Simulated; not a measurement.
Crystal: TiSeS.

```
Se Ti S
1.0
     3.48827    0.00000    0.00000
    -1.74413    3.02093    0.00000
     0.00000    0.00000    6.18189
Se Ti S
1 1 1
Direct
  0.66667 0.33333 0.24321
  0.33333 0.66667 0.98598
  0.00000 0.00000 0.77081
```

The cell comes from a database or a generator and needn't be the stable form of this composition.

| Property | Result |
| --- | --- |
| Program | unnamed code |
| Task | relaxation of cell and atoms |
| Functional | RPBE |
| Potentials or basis | built-in PAW |
| Cutoff | 420 eV (not typed: the program's choice for these potentials) |
| k mesh | 9 × 9 × 5 |
| Occupations | fermi-dirac, width 0.05 eV |
| Spin | no spin polarisation |

At the start: volume 21.71 Å³/atom.

How do energy, volume and symmetry change on relaxing?

It ends after 17 steps and the volume is 28.57 Å³/atom (+31.6 %); space group P3m1 (No. 156, to 0.05 Å).

The path:
```tsv
step	energy change (eV)	largest force (eV/Å)	volume (Å³)
1	0.0000	0.3429	65.14
2	-0.0504	0.1009	69.90
3	-0.0723	0.0422	73.22
4	-0.0807	0.0485	75.47
5	-0.0813	0.0056	76.40
6	-0.0814	0.0010	76.20
7	-0.0886	0.0015	76.20
8	-0.0930	0.0042	77.99
9	-0.0970	0.0102	81.31
10	-0.0974	0.0112	82.56
11	-0.0974	0.0197	83.35
12	-0.0974	0.0009	83.31
13	-0.0986	0.0008	83.31
14	-0.0987	0.0007	83.93
15	-0.0988	0.0075	85.38
16	-0.0988	0.0011	85.71
17	-0.0989	0.0011	85.71
```

Final structure:
```xyz
3
Lattice="3.5157 0.0000 0.0000 -1.7579 3.0447 0.0000 0.0000 0.0000 8.0070" Properties=species:S:1:pos:R:3 pbc="T T T"
Se    1.7579    1.0149    1.5329
Ti    0.0000    2.0298    7.9105
S     0.0000    0.0000    6.5706
```

Caveat: the volume moved by over 15 %; the plane-wave basis is chosen anew once the cell has moved, so the energies of steps on either side of that aren't comparable; this functional lacks dispersion, which binds the layers, so the pressure and a relaxed spacing across them are unreliable, and here the layers came unbound; the PAW data sets come from PBE, with cores solved anew for the run's functional, which leaves a small shift of forces and pressure.

Run time: the RPBE cell relaxation behind this (3 atoms in its input) took 3 min of wall time on 2 threads of Intel Xeon at 2.5 GHz (Skylake/Cascade Lake), with a peak memory of 0.49 GiB. Command: `dft run input.yaml --threads 2 --pin off --max-ram 5632MiB --backend cpu --events-out ev --progress --plain --runs-dir out`. The host was shared, so the time is rough. The program was a development build.
